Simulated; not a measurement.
# BeSe: stress in a strained cell

BeSe is deformed so: x and y strained by -1 %, z held. What stress and forces result, by LAPW, PAW and all-electron datasets made for the crystal?

Program: an electronic-structure code. Level of theory: DFT PBE, scalar-relativistic. These are calculated values, not measurements.

## (1) Starting point

It takes space group F-43m (No. 216, cubic). Conventional cell: a = 5.070 Å, b = 5.070 Å, c = 5.070 Å, α = 90.00°, β = 90.00°, γ = 90.00°. Be (site symmetry -43m) is surrounded by 4 Se at 2.20 Å. Se (site symmetry -43m) has 4 Be at 2.20 Å as nearest neighbours.

Structure file:

```cif
data_structure
_symmetry_space_group_name_H-M 'P 1'
_symmetry_Int_Tables_number 1
_cell_length_a 3.5850
_cell_length_b 3.5850
_cell_length_c 3.5850
_cell_angle_alpha 60.000
_cell_angle_beta 60.000
_cell_angle_gamma 60.000
_cell_volume 32.58
loop_
_atom_site_label
_atom_site_type_symbol
_atom_site_fract_x
_atom_site_fract_y
_atom_site_fract_z
_atom_site_occupancy
Be1 Be 0.00000 0.00000 0.00000 1
Se1 Se 0.75000 0.75000 0.75000 1
```

Atoms are numbered in the order of the input: Be1, Se2.

## (2) After the deformation

Space group F-43m before, I-4m2 after.

## (3) Full-potential LAPW

input.yaml

```yaml
crystal:
  lattice:
    - [0.0, 2.50965, 2.535]
    - [2.50965, 0.0, 2.535]
    - [2.50965, 2.50965, 0.0]
  atoms:
    - { symbol: Be, position: [0.0, 0.0, 0.0] }
    - { symbol: Se, position: [0.75, 0.75, 0.75] }
kpoints:
  mp_grid: { grid: [10, 10, 10] }
scf:
  occupations: { method: fermi_dirac, width: 0.03 }
hamiltonian:
  xc: pbe
  pseudopotentials: { kind: all_electron, lapw: { basis_error: 0.0005 } }
output:
  forces: true
  stress: true
  eigenvalues: true
```

The program printed, shortened:

```text
LAPW: plane waves up to 8.715 Å⁻¹, error target 5.0e-4 eV per atom; small_component_spin mean_spin; Be in spheres of 0.904 Å, 4 of its electrons in bands, Dirac shells []; Se in spheres of 1.277 Å, 24 of its electrons in bands, Dirac shells []
[...]
Pseudopotentials: kind: all_electron
Pseudopotential: Be, LAPW, valence charge 4, Koelling and Harmon's equation, gaussian nucleus
Pseudopotential: Se, LAPW, valence charge 24, Koelling and Harmon's equation, gaussian nucleus
Functional definition: PBE
[...]
Crystal: 2 atoms, lattice volume = 31.933 Å³
Basis set: ecut = 289.374095768133 eV, 339 PW (Γ), exchange–correlation at level 2
Bands: 18, of which v1, the nominal top of the filled ones, is band 14 counted from 1 (13 counted from 0)
Symmetry: 8 space group operations
Space group: I-4m2 (ITA 119), of the structure as read, at distance tolerance 3.2e-5 Å
k-points: 102 of 1000 (time reversal used)
[...]
SCF iter   1: F=—  HF=-66529.240731 eV  |F-HF|=—  |Δ(HF+E_count)|=         —  Δρ=3.55e-2  dr2=4.87e-1  ethr=1.73e-3  ⟨swp⟩=2.0  Hψ=12321  notcnv=0
[...]
the basis was enlarged: its passes take 188.7 KiB over the memory plan, 1 of 1 planned eigensolver slots
[...]
SCF iter   6: F=-66529.113261 eV  HF=-66529.113261 eV  |F-HF|=2.87e-8  |Δ(HF+E_count)|=   9.61e-7  Δρ=7.34e-6  dr2=1.36e-8  ethr=1.56e-9  ⟨swp⟩=2.2  Hψ=5124  notcnv=0
[...]
SCF converged after 6 iterations
Free energy (F): -66529.113261 eV
[...]
E sigma→0 (E₀):  -66529.113261 eV
Fermi energy:    9.649223 eV
[...]
--- Forces (eV/Å), atoms counted from 1 ---
  atom   1  Be    -0.00000000     0.00000000     0.00000000
  atom   2  Se     0.00000000     0.00000000     0.00000000
[...]
--- Stress (GPa, compression-positive) ---
        7.612644      -0.000000       0.000000
       -0.000000       7.612644       0.000000
        0.000000       0.000000       6.765077
  P = ⅓ Tr σ = 7.3301 GPa (73.301 kbar)
--- Band table (eV; the first three rows and the last of 102) ---
  k-point 0: bands = ["-198.6941", "-138.1630", "-138.1617", "-138.1617", "-91.2094", "-38.3917", "-38.3917", "-38.3906", "-38.3847", "-38.3831", "-5.8218", "8.3681", "8.4270", "8.4270", "13.2583", "13.4091", "13.4091", "13.4288"]
[...]
```

It took 22 s on 1 thread, shared host.

This run gives: pressure 7.33 GPa; gap on the k mesh 2.44 eV.

## (4) PAW with frozen cores

Changes to input.yaml since step 3:

```diff
@@ -14,3 +14,3 @@
   xc: pbe
-  pseudopotentials: { kind: all_electron, lapw: { basis_error: 0.0005 } }
+  pseudopotentials: { kind: paw }
 output:
@@ -19 +19,2 @@
   eigenvalues: true
+  efg: { contact_densities: true }
```

The program printed:

```text
Engine: dft
Pseudopotentials: kind: paw
Pseudopotential: Be, paw, valence charge 2, recommended cutoff 420 eV (normal)
Pseudopotential: Se, paw, valence charge 16, recommended cutoff 420 eV (normal)
[... 1 set-up line as earlier in the session ...]
  parameter kappa = 0.804
  parameter beta = 0.06672455060314922
  exchange = pbe_x(kappa = kappa, mu = beta*pi^2/3)
  correlation = pbe_c(beta = beta)
Crystal: 2 atoms, lattice volume = 31.933 Å³
Basis set: ecut = 420 eV, 609 PW (Γ), exchange–correlation on 48×48×48 points (8 copies of the dense FFT grid, shifted against one another)
Bands: 13, of which v1, the nominal top of the filled ones, is band 9 counted from 1 (8 counted from 0)
[... 2 set-up lines as earlier in the session ...]
k-points: 102 of 1000 (time reversal used)
Non-local potential: Be, projectors of the file, l = 0: 2, l = 1: 2, l = 2: 1
Non-local potential: Se, projectors of the file, l = 0: 2, l = 1: 2, l = 2: 3, l = 3: 1
PAW form: soft (Blöchl's): semilocal exchange-correlation on the pseudo side does not see the compensation charge
PAW one-centre angular grid: Be, 110 points (default); XC on 64 Gauss nodes
PAW one-centre angular grid: Se, 590 points (default); XC on 64 Gauss nodes
Initial density: superposition of atomic densities (neutral atoms: chi_scale 0, normalization atom), corrected by the library's trained network
Initial wavefunctions: pseudopotential atomic-orbital guess
Functional: x = pbe(κ = 0.804, μ = 0.2195149727645171), c = pbe(β = 0.06672455060314922)
SCF iter   1: F=—  HF=-5563.377709 eV  |F-HF|=—  |Δ(HF+E_count)|=         —  Δρ=5.91e-4  dr2=1.03e-4  ethr=1.77e-3  ⟨swp⟩=6.1  Hψ=8157  notcnv=0
preconditioner: auto → none  [insulator: Δε(μ)=2.441 eV  Ē_g=12.541 eV  σ=0.030 eV  W_gap=1.00  n_scr=10 (ndim 8)  ℏωp=18.6 eV  f_vac=0.008  D(μ)=0.00/eV (n_scr^D=0)  ε∞_Penn≈3.2]
SCF iter   2: F=—  HF=-5563.377649 eV  |F-HF|=—  |Δ(HF+E_count)|=   5.97e-5  Δρ=4.35e-4  dr2=7.08e-5  ethr=5.74e-7  ⟨swp⟩=2.0  Hψ=3056  notcnv=0
SCF iter   3: F=—  HF=-5563.377670 eV  |F-HF|=—  |Δ(HF+E_count)|=   2.09e-5  Δρ=1.46e-4  dr2=3.50e-6  ethr=3.93e-7  ⟨swp⟩=3.0  Hψ=2244  notcnv=0
SCF iter   4: F=—  HF=-5563.377681 eV  |F-HF|=—  |Δ(HF+E_count)|=   1.08e-5  Δρ=6.14e-5  dr2=1.27e-6  ethr=1.94e-8  ⟨swp⟩=2.0  Hψ=1734  notcnv=0
SCF iter   5: F=—  HF=-5563.377681 eV  |F-HF|=—  |Δ(HF+E_count)|=   1.31e-7  Δρ=1.62e-5  dr2=1.00e-7  ethr=7.06e-9  ⟨swp⟩=2.4  Hψ=1890  notcnv=0
SCF iter   6: F=-5563.377681 eV  HF=-5563.377681 eV  |F-HF|=1.84e-9  |Δ(HF+E_count)|=   1.47e-8  Δρ=2.49e-6  dr2=2.63e-9  ethr=5.56e-10  ⟨swp⟩=4.9  Hψ=5706  notcnv=0
SCF 1 converged in 6 iterations: F = -5563.377681 eV  dr2 = 2.63e-9
SCF converged after 6 iterations
Free energy (F): -5563.377681 eV
Harris-Foulkes:  -5563.377681 eV  (|F-HF|=1.84e-9)
Internal energy: -5563.377681 eV  (E = F + TS)
E sigma→0 (E₀):  -5563.377681 eV
Fermi energy:    9.077406 eV
--- Per-component energies (eV) ---
  E_band       = -370.876074
  E_kinetic    = 141.295486
  E_local      = -2461.132492  (includes V_loc(G=0)·N_el)
  E_nonlocal   = -591.939527
  E_hartree    = 1221.158567
  E_xc         = -124.968438
  E_vxc        = -120.349111  (∫ρ·V_xc dr)
  E_paw        = -1970.200094  (= ΣΔE_a)
  E_vpaw       = 218.935331  (= ΣTr[D̂ρ^β])
  E_aug_tail   = -0.000596  (compensation charges beyond the density's cutoff)
  E_ewald      = -1777.590587
  E_smearing   = -0.000000  (= −TS)
  E_closure    = 0.000000  (closes the sum)
  Σ components = -5563.377681   (vs F -5563.377681, Δ=0.00e0)
--- Forces (eV/Å), atoms counted from 1 ---
  atom   1  Be    -0.00000000     0.00000000    -0.00000000
  atom   2  Se     0.00000000     0.00000000     0.00000000
  max |Σ_I F_I| component: 2.20e-16 eV/Å
--- Stress (GPa, compression-positive) ---
        7.627305      -0.000000      -0.000000
       -0.000000       7.627305       0.000000
        0.000000       0.000000       6.780683
  P = ⅓ Tr σ = 7.3451 GPa (73.451 kbar)
--- PAW observables at the nuclei: V_zz in 10²¹ V/m², potentials from the cell's mean, atoms counted from 1 ---
  atom   1  Be V_zz =    -0.010504   η = 0.0000   by run symmetry: allowed
            electrostatic potential = -242.759425 V   contact ρ = 238.610359 e/Å³
  atom   2  Se V_zz =    +0.428579   η = 0.0000   by run symmetry: allowed
            electrostatic potential = -4710.076627 V   contact ρ = 262864.740434 e/Å³
--- Band table (eV; the first three rows and the last of 102) ---
  k-point 0: bands = ["-38.9546", "-38.9546", "-38.9533", "-38.9474", "-38.9457", "-6.3952", "7.7960", "7.8549", "7.8549", "12.6852", "12.8370", "12.8370", "12.8567"]
  k-point 1: bands = ["-38.9545", "-38.9544", "-38.9532", "-38.9474", "-38.9457", "-6.2867", "6.8651", "7.6555", "7.7019", "12.6364", "13.0945", "13.1063", "13.8864"]
  k-point 2: bands = ["-38.9543", "-38.9542", "-38.9529", "-38.9473", "-38.9456", "-5.9779", "5.0895", "7.2987", "7.3624", "12.5654", "13.6082", "13.6145", "15.7484"]
  k-point 101: bands = ["-38.9536", "-38.9523", "-38.9523", "-38.9480", "-38.9448", "-4.3976", "2.3746", "5.0014", "5.0014", "10.3743", "12.0718", "20.0800", "20.0800"]
```

Run time: 4.3 s. Hardware: 1 thread, shared host.

In short: pressure 7.35 GPa; gap on the k mesh 2.44 eV; Vzz Be1 -0.01 (η = 0.00), Se2 0.43 (η = 0.00) (10²¹ V/m²).

## (5) All-electron PAW on datasets made for the crystal

Changes to input.yaml since step 4:

```diff
@@ -14,3 +14,3 @@
   xc: pbe
-  pseudopotentials: { kind: paw }
+  pseudopotentials: { kind: all_electron, datasets: crystal }
 output:
```

The program printed, shortened:

```text
[...]
[... 1 set-up line as earlier in the session ...]
Pseudopotential: Be, paw, valence charge 2, recommended cutoff 220 eV (normal), Koelling and Harmon's equation, gaussian nucleus
Pseudopotential: Se, paw, valence charge 16, recommended cutoff 220 eV (normal), Koelling and Harmon's equation, gaussian nucleus
[... 1 set-up line as earlier in the session ...]
[...]
Crystal: 2 atoms, lattice volume = 31.933 Å³
Basis set: ecut = 220 eV, 259 PW (Γ), exchange–correlation on 40×40×40 points (8 copies of the dense FFT grid, shifted against one another)
Bands: 8, of which v1, the nominal top of the filled ones, is band 4 counted from 1 (3 counted from 0)
[... 2 set-up lines as earlier in the session ...]
k-points: 102 of 1000 (time reversal used)
[...]
--- Forces (eV/Å), atoms counted from 1 ---
  atom   1  Be    -0.00000000     0.00000000     0.00000000
  atom   2  Se    -0.00000000     0.00000000    -0.00000000
[...]
--- Stress (GPa, compression-positive) ---
        7.608619      -0.000000       0.000000
       -0.000000       7.608619       0.000000
        0.000000       0.000000       6.761211
  P = ⅓ Tr σ = 7.3261 GPa (73.261 kbar)
  It holds what live shells' own plane waves past their cutoff add
--- PAW observables at the nuclei: V_zz in 10²¹ V/m², potentials from the cell's mean, atoms counted from 1 ---
  atom   1  Be V_zz =    -0.010713   η = 0.0000   by run symmetry: allowed
            electrostatic potential = -242.820923 V   contact ρ = 238.642668 e/Å³
  atom   2  Se V_zz =    +0.439015   η = 0.0000   by run symmetry: allowed
            electrostatic potential = -4710.016135 V   contact ρ = 262935.181789 e/Å³
--- Band table (eV; the first three rows and the last of 102) ---
  k-point 0: bands = ["-5.8219", "8.3680", "8.4269", "8.4269", "13.2585", "13.4091"]
[...]
```

Run time: 6.4 s. Hardware: 1 thread, shared host.

Read from it: pressure 7.33 GPa; gap on the k mesh 2.44 eV; Vzz Be1 -0.01 (η = 0.00), Se2 0.44 (η = 0.00) (10²¹ V/m²).

## (6) Side by side

Stress (GPa, compression positive):

| method | xx | yy | zz | yz | xz | xy |
| --- | --- | --- | --- | --- | --- | --- |
| LAPW | 7.61 | 7.61 | 6.77 | 0.00 | 0.00 | 0.00 |
| PAW | 7.63 | 7.63 | 6.78 | 0.00 | 0.00 | 0.00 |
| crystal datasets | 7.61 | 7.61 | 6.76 | 0.00 | 0.00 | 0.00 |

| method | pressure (GPa) | gap on the k mesh (eV) | Vzz Be1 (10²¹ V/m²) | Vzz Se2 (10²¹ V/m²) | SCF cycles, all passes | time |
| --- | --- | --- | --- | --- | --- | --- |
| LAPW | 7.33 | 2.44 | – | – | 6 | 22 s |
| PAW | 7.35 | 2.44 | -0.01 | 0.43 | 6 | 4.3 s |
| crystal datasets | 7.33 | 2.44 | -0.01 | 0.44 | 7 | 6.4 s |

## (7) Results

```
                                 quantity                                           value
                                 pressure  LAPW 7.33, PAW 7.35, crystal datasets 7.33 GPa
largest shear or deviatoric stress (LAPW)                                        0.57 GPa
```

The largest part of the stress beyond the pressure is 0.57 GPa in size, in the zz component; the atoms are carried along and not relaxed. No run of the undeformed cell stands beside it, so the pressure holds what the given cell had before the change. PAW: stress within 0.02 GPa of LAPW. Crystal datasets: stress within 0.01 GPa of LAPW.
